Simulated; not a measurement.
**Rb in [Kr] 5s1: an all-electron calculation**

Aim: the levels, the sizes of the orbitals and the parts of the energy of neutral rubidium.

Method: non-relativistic Kohn-Sham, LDA (Slater exchange, Perdew-Wang correlation), spin-polarised, spherical densities, point nucleus; open shells are filled with parallel spins first. Code: a radial shooting solver on a logarithmic mesh, Libxc functionals.

## 1. The system

* element: rubidium (Z = 37)
* charge: 0
* electrons: 37
* configuration: [Kr] 5s1

Outer shells as boxes (Hund's rule):

Rb
```
[Kr] core
5s [↑ ]
```

## 2. The run

Settings of this run:

```text
Z 37
configuration [Kr] 5s1 4d0 5p0 6s0 4f0
relativity non-relativistic
functional lda,pw
spin polarised
nucleus point
```

Q: Predict the outcome of this run.

The runs gave:

| quantity | value |
| --- | --- |
| total energy | -2936.32711 hartree |
| exchange-correlation share of it | 3.26 % |
| −T/E | 0.9992 |
| highest occupied level | 5s up, -2.505 eV |
| most extended occupied level | 5s up, <r> = 5.13 bohr |
| radius at density 0.001 e/bohr³ | 4.57 bohr |
| maxima of the radial density | 3 |
| ionisation energy, NIST | 4.177 (exp.) eV |

**Reading.** The radial density shows 3 maxima for 5 occupied principal shells; where shells overlap, one shows as a shoulder or not at all. −T/E = 0.9992, near the virial value of 1. The top level binds by 2.505 eV, 60 % of the NIST ionisation energy of 4.177 eV; the potential of a semilocal functional falls off too fast, so its top eigenvalue is too shallow. Relativity is left out here, which matters for elements this heavy.

**Sources of the measured values.**

From NIST: ionisation energy of Rb 4.17713 eV.

Timing: the run behind this took 0.17 s of wall time on one thread (processor not recorded).
